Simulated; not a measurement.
# GeN₂H (sextet): one geometry, many settings, part 2 of 2

Gaussian basis; the settings change from run to run. The steps go on from the part before.

## (9) MRCISD+Q(7,6)/STO-3G

File in.yaml:

```yaml
crystal:
  periodic: [false, false, false]
  atoms:
    - {symbol: Ge, position_ang: [0.000000, -0.021938, 0.687166]}
    - {symbol: N, position_ang: [0.000000, 0.374628, -1.228580]}
    - {symbol: N, position_ang: [0.000000, -0.360400, -2.231759]}
    - {symbol: H, position_ang: [0.000000, 1.383317, -1.436414]}
basis:
  gaussian: {orbitals: STO-3G}
magnetization: {spin_polarized: false, initial_magnetization: 5}
correlation: {method: fic_mrcisd_q, electrons: outside_noble_gas, active_space: {window: {electrons: 7, orbitals: 6}, states: [{multiplicity: 6, weights: [0.5, 1, 1]}]}}
```

Run with:

```console
dft run in.yaml --threads 1 --pin off --events-out ev --progress --plain --max-ram 2393MiB
```

The program printed:

```text
Functional definition: HF
  name "HF"
  cite "Fock, Z. Phys. 61, 126 (1930) doi:10.1007/BF01340294"
  parent pbe
  exchange = exact_x
  correlation = 0
414 factors; integrals over basis functions are off by at most 3.6e-8 eV
mean field evaluation 1: about -58763.3510 eV, gradient 1.4e1 eV
mean field evaluation 2: about -58763.4709 eV, gradient 1.4e1 eV
mean field evaluation 4: about -58765.3190 eV, gradient 3.0e0 eV
mean field evaluation 8: about -58765.4773 eV, gradient 2.0e-2 eV
mean field evaluation 16: about -58762.9892 eV, gradient 3.2e-2 eV
mean field evaluation 32: about -58765.4754 eV, gradient 1.3e-6 eV
mean field -58765.47536158 eV, -2159.5913868681 hartree, gradient 1.3e-6 eV, S^2 8.750000; 3 other end points of the search recorded, 0 dependent functions left out
reference -58765.47536158 eV, -2159.5913868681 hartree; 26, 21 occupied and 3, 8 virtual orbitals, 414 factors
state -58764.43655546 eV, -2159.5532114476 hartree
state -58762.50464050 eV, -2159.4822148823 hartree
state -58757.78469528 eV, -2159.3087600946 hartree
contracted CI cycle   1: correlation 0.00000000 eV, 0.0000000000 hartree, residual 1.25e1 eV
contracted CI cycle   2: correlation -3.00772284 eV, -0.1105317755 hartree, residual 2.84e0 eV
contracted CI cycle   3: correlation -3.21175789 eV, -0.1180299256 hartree, residual 8.23e-1 eV
contracted CI cycle   4: correlation -3.23157517 eV, -0.1187581970 hartree, residual 3.28e-1 eV
contracted CI cycle   5: correlation -3.23500503 eV, -0.1188842422 hartree, residual 1.29e-1 eV
contracted CI cycle   6: correlation -3.23555784 eV, -0.1189045576 hartree, residual 5.23e-2 eV
contracted CI cycle   7: correlation -3.23564444 eV, -0.1189077399 hartree, residual 2.05e-2 eV
contracted CI cycle   8: correlation -3.23565832 eV, -0.1189082500 hartree, residual 8.06e-3 eV
contracted CI cycle   9: correlation -3.23566074 eV, -0.1189083390 hartree, residual 3.56e-3 eV
contracted CI cycle  10: correlation -3.23566113 eV, -0.1189083534 hartree, residual 1.16e-3 eV
contracted CI cycle  11: correlation -3.23566117 eV, -0.1189083548 hartree, residual 3.36e-4 eV
state -58764.43655546 eV, -2159.5532114476 hartree; corrected -58767.98227175 eV, -2159.6835141179 hartree
contracted CI cycle   1: correlation 0.00000000 eV, 0.0000000000 hartree, residual 1.08e1 eV
contracted CI cycle   2: correlation -2.27959923 eV, -0.0837737267 hartree, residual 2.27e0 eV
contracted CI cycle   3: correlation -2.40452070 eV, -0.0883645058 hartree, residual 5.42e-1 eV
contracted CI cycle   4: correlation -2.41326379 eV, -0.0886858084 hartree, residual 1.73e-1 eV
contracted CI cycle   5: correlation -2.41441012 eV, -0.0887279352 hartree, residual 8.95e-2 eV
contracted CI cycle   6: correlation -2.41482548 eV, -0.0887431996 hartree, residual 5.00e-2 eV
contracted CI cycle   7: correlation -2.41490457 eV, -0.0887461060 hartree, residual 2.14e-2 eV
contracted CI cycle   8: correlation -2.41491684 eV, -0.0887465569 hartree, residual 7.46e-3 eV
contracted CI cycle   9: correlation -2.41491857 eV, -0.0887466207 hartree, residual 2.87e-3 eV
contracted CI cycle  10: correlation -2.41491883 eV, -0.0887466302 hartree, residual 1.14e-3 eV
state -58762.50464050 eV, -2159.4822148823 hartree; corrected -58765.08369370 eV, -2159.5769933391 hartree
contracted CI cycle   1: correlation 0.00000000 eV, 0.0000000000 hartree, residual 1.07e1 eV
contracted CI cycle   2: correlation -2.60361928 eV, -0.0956812436 hartree, residual 2.29e0 eV
contracted CI cycle   3: correlation -2.79119973 eV, -0.1025746983 hartree, residual 8.26e-1 eV
contracted CI cycle   4: correlation -2.81977351 eV, -0.1036247652 hartree, residual 3.89e-1 eV
contracted CI cycle   5: correlation -2.82765366 eV, -0.1039143553 hartree, residual 2.32e-1 eV
contracted CI cycle   6: correlation -2.83225940 eV, -0.1040836131 hartree, residual 2.26e-1 eV
contracted CI cycle   7: correlation -2.84039688 eV, -0.1043826600 hartree, residual 4.99e-1 eV
contracted CI cycle   8: correlation -2.78862096 eV, -0.1024799301 hartree, residual 1.10e0 eV
contracted CI cycle   9: correlation -2.81337860 eV, -0.1033897567 hartree, residual 2.49e-1 eV
contracted CI cycle  10: correlation -2.81575850 eV, -0.1034772162 hartree, residual 1.15e-1 eV
contracted CI cycle  11: correlation -2.81638587 eV, -0.1035002716 hartree, residual 6.30e-2 eV
contracted CI cycle  12: correlation -2.81656097 eV, -0.1035067065 hartree, residual 3.17e-2 eV
contracted CI cycle  13: correlation -2.81660863 eV, -0.1035084580 hartree, residual 1.76e-2 eV
contracted CI cycle  14: correlation -2.81664083 eV, -0.1035096413 hartree, residual 2.23e-2 eV
contracted CI cycle  15: correlation -2.81677031 eV, -0.1035143995 hartree, residual 7.07e-2 eV
contracted CI cycle  16: correlation -2.81635232 eV, -0.1034990389 hartree, residual 7.17e-2 eV
contracted CI cycle  17: correlation -2.81648331 eV, -0.1035038525 hartree, residual 2.02e-2 eV
contracted CI cycle  18: correlation -2.81650473 eV, -0.1035046398 hartree, residual 1.07e-2 eV
contracted CI cycle  19: correlation -2.81651004 eV, -0.1035048350 hartree, residual 5.58e-3 eV
contracted CI cycle  20: correlation -2.81651131 eV, -0.1035048815 hartree, residual 2.81e-3 eV
contracted CI cycle  21: correlation -2.81651167 eV, -0.1035048949 hartree, residual 1.54e-3 eV
contracted CI cycle  22: correlation -2.81651184 eV, -0.1035049011 hartree, residual 1.40e-3 eV
contracted CI cycle  23: correlation -2.81651211 eV, -0.1035049111 hartree, residual 2.43e-3 eV
contracted CI cycle  24: correlation -2.81654715 eV, -0.1035061988 hartree, residual 1.64e-1 eV
contracted CI cycle  25: correlation -2.81651094 eV, -0.1035048678 hartree, residual 2.76e-3 eV
contracted CI cycle  26: correlation -2.81651118 eV, -0.1035048767 hartree, residual 9.42e-4 eV
contracted CI cycle  27: correlation -2.81651121 eV, -0.1035048779 hartree, residual 4.11e-4 eV
contracted CI cycle  28: correlation -2.81651122 eV, -0.1035048782 hartree, residual 1.95e-4 eV
contracted CI cycle  29: correlation -2.81651122 eV, -0.1035048782 hartree, residual 1.04e-4 eV
state -58757.78469528 eV, -2159.3087600946 hartree; corrected -58761.08662116 eV, -2159.4301036324 hartree
state -58764.82436891 eV, -2159.5674633288 hartree
state -58760.62418519 eV, -2159.4131094240 hartree
state -58758.14226935 eV, -2159.3219006992 hartree
contracted CI cycle   1: correlation 0.00000000 eV, 0.0000000000 hartree, residual 1.20e1 eV
contracted CI cycle   2: correlation -2.68985643 eV, -0.0988504005 hartree, residual 2.70e0 eV
contracted CI cycle   3: correlation -2.88445761 eV, -0.1060018620 hartree, residual 7.27e-1 eV
contracted CI cycle   4: correlation -2.90126010 eV, -0.1066193421 hartree, residual 2.17e-1 eV
contracted CI cycle   5: correlation -2.90316957 eV, -0.1066895139 hartree, residual 1.01e-1 eV
contracted CI cycle   6: correlation -2.90360808 eV, -0.1067056288 hartree, residual 4.48e-2 eV
contracted CI cycle   7: correlation -2.90368526 eV, -0.1067084651 hartree, residual 1.74e-2 eV
contracted CI cycle   8: correlation -2.90369563 eV, -0.1067088461 hartree, residual 6.18e-3 eV
contracted CI cycle   9: correlation -2.90369684 eV, -0.1067088908 hartree, residual 2.28e-3 eV
contracted CI cycle  10: correlation -2.90369697 eV, -0.1067088955 hartree, residual 6.87e-4 eV
state -58764.82436891 eV, -2159.5674633288 hartree; corrected -58767.98212585 eV, -2159.6835087559 hartree
contracted CI cycle   1: correlation 0.00000000 eV, 0.0000000000 hartree, residual 1.21e1 eV
contracted CI cycle   2: correlation -2.94852676 eV, -0.1083563597 hartree, residual 2.44e0 eV
contracted CI cycle   3: correlation -3.11356723 eV, -0.1144214853 hartree, residual 7.82e-1 eV
contracted CI cycle   4: correlation -3.13239924 eV, -0.1151135489 hartree, residual 2.97e-1 eV
contracted CI cycle   5: correlation -3.13614967 eV, -0.1152513745 hartree, residual 1.72e-1 eV
contracted CI cycle   6: correlation -3.13837719 eV, -0.1153332346 hartree, residual 2.00e-1 eV
contracted CI cycle   7: correlation -3.14256315 eV, -0.1154870657 hartree, residual 2.73e-1 eV
contracted CI cycle   8: correlation -3.14701217 eV, -0.1156505642 hartree, residual 2.04e-1 eV
contracted CI cycle   9: correlation -3.14889058 eV, -0.1157195943 hartree, residual 1.16e-1 eV
contracted CI cycle  10: correlation -3.14950830 eV, -0.1157422952 hartree, residual 6.26e-2 eV
contracted CI cycle  11: correlation -3.14964178 eV, -0.1157472005 hartree, residual 2.59e-2 eV
contracted CI cycle  12: correlation -3.14966220 eV, -0.1157479509 hartree, residual 9.87e-3 eV
contracted CI cycle  13: correlation -3.14966518 eV, -0.1157480603 hartree, residual 3.49e-3 eV
contracted CI cycle  14: correlation -3.14966562 eV, -0.1157480765 hartree, residual 1.45e-3 eV
contracted CI cycle  15: correlation -3.14966572 eV, -0.1157480802 hartree, residual 8.00e-4 eV
contracted CI cycle  16: correlation -3.14966575 eV, -0.1157480813 hartree, residual 4.93e-4 eV
contracted CI cycle  17: correlation -3.14966576 eV, -0.1157480817 hartree, residual 3.04e-4 eV
contracted CI cycle  18: correlation -3.14966577 eV, -0.1157480820 hartree, residual 3.08e-4 eV
contracted CI cycle  19: correlation -3.14966578 eV, -0.1157480823 hartree, residual 3.74e-4 eV
contracted CI cycle  20: correlation -3.14966578 eV, -0.1157480827 hartree, residual 2.83e-4 eV
contracted CI cycle  21: correlation -3.14966579 eV, -0.1157480828 hartree, residual 1.58e-4 eV
contracted CI cycle  22: correlation -3.14966579 eV, -0.1157480828 hartree, residual 8.30e-5 eV
contracted CI cycle  23: correlation -3.14966579 eV, -0.1157480828 hartree, residual 3.39e-5 eV
state -58760.62418519 eV, -2159.4131094240 hartree; corrected -58764.26127895 eV, -2159.5467701543 hartree
contracted CI cycle   1: correlation 0.00000000 eV, 0.0000000000 hartree, residual 1.14e1 eV
contracted CI cycle   2: correlation -2.80736409 eV, -0.1031687274 hartree, residual 2.28e0 eV
contracted CI cycle   3: correlation -2.98004009 eV, -0.1095144533 hartree, residual 7.87e-1 eV
contracted CI cycle   4: correlation -3.00413853 eV, -0.1104000547 hartree, residual 3.89e-1 eV
contracted CI cycle   5: correlation -3.02542252 eV, -0.1111822269 hartree, residual 7.86e-1 eV
contracted CI cycle   6: correlation -2.96372019 eV, -0.1089147081 hartree, residual 9.94e-1 eV
contracted CI cycle   7: correlation -2.98508617 eV, -0.1096998935 hartree, residual 2.57e-1 eV
contracted CI cycle   8: correlation -2.98777861 eV, -0.1097988389 hartree, residual 1.12e-1 eV
contracted CI cycle   9: correlation -2.98848823 eV, -0.1098249167 hartree, residual 6.81e-2 eV
contracted CI cycle  10: correlation -2.98873961 eV, -0.1098341547 hartree, residual 4.22e-2 eV
contracted CI cycle  11: correlation -2.98883401 eV, -0.1098376240 hartree, residual 2.91e-2 eV
contracted CI cycle  12: correlation -2.98894219 eV, -0.1098415994 hartree, residual 4.46e-2 eV
contracted CI cycle  13: correlation -2.99019076 eV, -0.1098874837 hartree, residual 3.55e-1 eV
contracted CI cycle  14: correlation -2.98868438 eV, -0.1098321252 hartree, residual 5.88e-2 eV
contracted CI cycle  15: correlation -2.98883182 eV, -0.1098375433 hartree, residual 2.67e-2 eV
contracted CI cycle  16: correlation -2.98886787 eV, -0.1098388683 hartree, residual 1.53e-2 eV
contracted CI cycle  17: correlation -2.98888093 eV, -0.1098393483 hartree, residual 1.04e-2 eV
contracted CI cycle  18: correlation -2.98888869 eV, -0.1098396336 hartree, residual 9.45e-3 eV
contracted CI cycle  19: correlation -2.98889421 eV, -0.1098398364 hartree, residual 7.38e-3 eV
contracted CI cycle  20: correlation -2.98889784 eV, -0.1098399697 hartree, residual 6.64e-3 eV
contracted CI cycle  21: correlation -2.98890531 eV, -0.1098402443 hartree, residual 1.56e-2 eV
contracted CI cycle  22: correlation -2.98889049 eV, -0.1098396997 hartree, residual 1.23e-2 eV
contracted CI cycle  23: correlation -2.98889463 eV, -0.1098398519 hartree, residual 4.00e-3 eV
contracted CI cycle  24: correlation -2.98889524 eV, -0.1098398740 hartree, residual 1.72e-3 eV
contracted CI cycle  25: correlation -2.98889536 eV, -0.1098398784 hartree, residual 7.59e-4 eV
contracted CI cycle  26: correlation -2.98889538 eV, -0.1098398794 hartree, residual 4.05e-4 eV
state -58758.14226935 eV, -2159.3219006992 hartree; corrected -58761.51993701 eV, -2159.4460276964 hartree
state -58764.43655546 eV, -2159.5532114476 hartree; corrected -58767.98227175 eV, -2159.6835141179 hartree
state -58762.50464050 eV, -2159.4822148823 hartree; corrected -58765.08369370 eV, -2159.5769933391 hartree
state -58757.78469528 eV, -2159.3087600946 hartree; corrected -58761.08662116 eV, -2159.4301036324 hartree
Total energy: -58764.06458029 eV, -2159.5395416122 hartree
```

Wall time 6.5 s (1 thread of Arm Neoverse N1, shared host).

From the report: 3 determinants; active occupations (of the averaged states) 1.40, 1.40, 1.20, 1.00, 1.00, 1.00.

## (10) CCSD(T) on ROHF/6-31G

File in.yaml:

```yaml
crystal:
  periodic: [false, false, false]
  atoms:
    - {symbol: Ge, position_ang: [0.000000, -0.021938, 0.687166]}
    - {symbol: N, position_ang: [0.000000, 0.374628, -1.228580]}
    - {symbol: N, position_ang: [0.000000, -0.360400, -2.231759]}
    - {symbol: H, position_ang: [0.000000, 1.383317, -1.436414]}
basis:
  gaussian: {orbitals: 6-31G}
magnetization: {spin_polarized: false, initial_magnetization: 5}
correlation: {method: ccsd_t, electrons: valence}
accuracy: high
```

The command is unchanged.

The program printed:

```text
Functional definition: HF
  name "HF"
  cite "Fock, Z. Phys. 61, 126 (1930) doi:10.1007/BF01340294"
  parent pbe
  exchange = exact_x
  correlation = 0
956 factors; integrals over basis functions are off by at most 3.9e-9 eV
mean field evaluation 1: about -59434.3164 eV, gradient 1.4e1 eV
mean field evaluation 2: about -59434.4610 eV, gradient 1.4e1 eV
mean field evaluation 4: about -59436.4603 eV, gradient 3.5e0 eV
mean field evaluation 8: about -59436.6706 eV, gradient 7.1e-1 eV
mean field evaluation 16: about -59436.6784 eV, gradient 7.4e-9 eV
mean field evaluation 32: about -59426.3237 eV, gradient 2.8e1 eV
mean field evaluation 64: about -59433.7805 eV, gradient 7.0e-5 eV
mean field evaluation 96: about -59432.4101 eV, gradient 1.6e-8 eV
mean field evaluation 128: about -59426.3237 eV, gradient 2.8e1 eV
mean field evaluation 160: about -59432.4101 eV, gradient 3.2e-2 eV
mean field evaluation 192: about -59432.3919 eV, gradient 3.0e0 eV
mean field evaluation 224: about -59435.2399 eV, gradient 7.2e-1 eV
mean field evaluation 256: about -59433.3152 eV, gradient 1.6e0 eV
mean field evaluation 288: about -59431.6695 eV, gradient 1.5e1 eV
mean field evaluation 320: about -59433.3113 eV, gradient 9.0e-1 eV
mean field evaluation 352: about -59433.2045 eV, gradient 6.2e-1 eV
mean field evaluation 384: about -59433.2179 eV, gradient 5.0e-1 eV
mean field evaluation 416: about -59432.4101 eV, gradient 4.9e-3 eV
mean field evaluation 448: about -59436.6784 eV, gradient 3.3e-4 eV
mean field evaluation 480: about -59432.3379 eV, gradient 4.3e-4 eV
mean field evaluation 512: about -59433.6256 eV, gradient 2.9e0 eV
mean field evaluation 544: about -59430.1643 eV, gradient 2.6e-1 eV
mean field evaluation 576: about -59436.6784 eV, gradient 4.3e-4 eV
mean field evaluation 608: about -59433.3220 eV, gradient 5.3e-3 eV
mean field evaluation 640: about -59432.2352 eV, gradient 2.5e0 eV
mean field -59436.67841461 eV, -2184.2576441091 hartree, gradient 3.9e-8 eV, S^2 8.750000; 12 other end points of the search recorded, 0 dependent functions left out
mean field evaluation 672: about -59436.8484 eV, gradient 1.1e0 eV
mean field evaluation 704: about -59435.4964 eV, gradient 2.8e-4 eV
mean field evaluation 736: about -59435.4964 eV, gradient 2.0e-4 eV
determinant -59436.67841461 eV, -2184.2576441091 hartree, with singles and doubles -59446.27985460 eV, -2184.6104905209 hartree
determinant -59435.24298632 eV, -2184.2048930926 hartree, with singles and doubles -59444.24392357 eV, -2184.5356714355 hartree
determinant -59433.78050145 eV, -2184.1511477651 hartree, with singles and doubles -59444.24130641 eV, -2184.5355752568 hartree
determinant -59433.32201416 eV, -2184.1342986679 hartree, with singles and doubles -59443.75242691 eV, -2184.5176092664 hartree
determinant -59432.41009100 eV, -2184.1007861098 hartree, with singles and doubles -59441.66974572 eV, -2184.4410721442 hartree
11 core orbitals not correlated: weight in the atoms' cores, before any rotation towards them, 1.000 or more for the frozen orbitals, at most 0.000 for the correlated occupied ones
reference -59436.67841461 eV, -2184.2576441091 hartree; 15, 10 occupied and 23, 28 virtual orbitals, 956 factors
second order -9.24056267 eV of doubles, -0.15032947 eV of singles
cycle   1  -9.60215435 eV  change   -7.1e-4 eV  update   2.8e-3
cycle   2  -9.60359645 eV  change   -1.4e-3 eV  update   2.1e-3
cycle   3  -9.60276395 eV  change    8.3e-4 eV  update   9.3e-4
cycle   4  -9.60337047 eV  change   -6.1e-4 eV  update   4.0e-4
cycle   5  -9.60400797 eV  change   -6.4e-4 eV  update   1.4e-4
cycle   6  -9.60414118 eV  change   -1.3e-4 eV  update   5.3e-5
cycle   7  -9.60412193 eV  change    1.9e-5 eV  update   2.4e-5
cycle   8  -9.60410913 eV  change    1.3e-5 eV  update   9.5e-6
cycle   9  -9.60410573 eV  change    3.4e-6 eV  update   4.0e-6
cycle  10  -9.60410726 eV  change   -1.5e-6 eV  update   1.5e-6
cycle  11  -9.60410749 eV  change   -2.3e-7 eV  update   5.8e-7
cycle  12  -9.60410705 eV  change    4.4e-7 eV  update   2.5e-7
cycle  13  -9.60410688 eV  change    1.7e-7 eV  update   1.0e-7
cycle  14  -9.60410682 eV  change    5.3e-8 eV  update   4.5e-8
cycle  15  -9.60410682 eV  change    6.8e-9 eV  update   2.7e-8
cycle  16  -9.60410668 eV  change    1.4e-7 eV  update   7.6e-8
cycle  17  -9.60410663 eV  change    5.1e-8 eV  update   2.5e-8
cycle  18  -9.60410663 eV  change   -1.3e-9 eV  update   8.5e-9
cycle  19  -9.60410663 eV  change   -1.8e-9 eV  update   3.7e-9
cycle  20  -9.60410663 eV  change   -2.0e-9 eV  update   1.5e-9
perturbative correction -0.18064407 eV, -0.0066385472 hartree
Total energy: -59446.46316531 eV, -2184.6172270651 hartree
```

Run time: 42 s. Hardware: 1 thread of Arm Neoverse N1, shared host.

From the report: correlation -9.7848 eV; T1 0.022; largest double amplitude 0.03.

## (11) The runs in one table

| level | correlated | functions | energy (eV) | time |
| --- | --- | --- | --- | --- |
| HF/def2-SVP |  | 65 | -59437.2988 | 2.3 s |
| HF/cc-pVDZ (relativity set) |  | 60 | -59913.6503 | 4.7 s |
| HF/def2-SVP (beside a point charge) |  | 65 | -59437.3063 | 2.8 s |
| HF/6-31G |  | 49 | -59436.6780 | 1.6 s |
| CCSD on ROHF/6-31G (relativity set) | outside noble gas | 49 | -59916.5323 | 21 s |
| HF/cc-pVDZ |  | 60 | -59446.1814 | 2.6 s |
| HF/STO-3G |  | 29 | -58765.4754 | 1 s |
| MRCISD+Q(7,6)/STO-3G (mean of several states) | outside noble gas | 29 | -58764.0646 | 6.5 s |
| CCSD(T) on ROHF/6-31G | valence | 49 | -59446.4632 | 42 s |

## (12) Outcome

The summary covers parts 1 to 2.

| quantity | value |
| --- | --- |
| runs | 9 |
| quickest | HF/STO-3G, 1 s |
| slowest | CCSD(T) on ROHF/6-31G, 42 s |

What this shows: Total energies in different bases, with other cores or another treatment of relativity can't be set against each other. CCSD(T) on ROHF/6-31G took 41 times as long as HF/STO-3G; the jobs differ in more than the method.
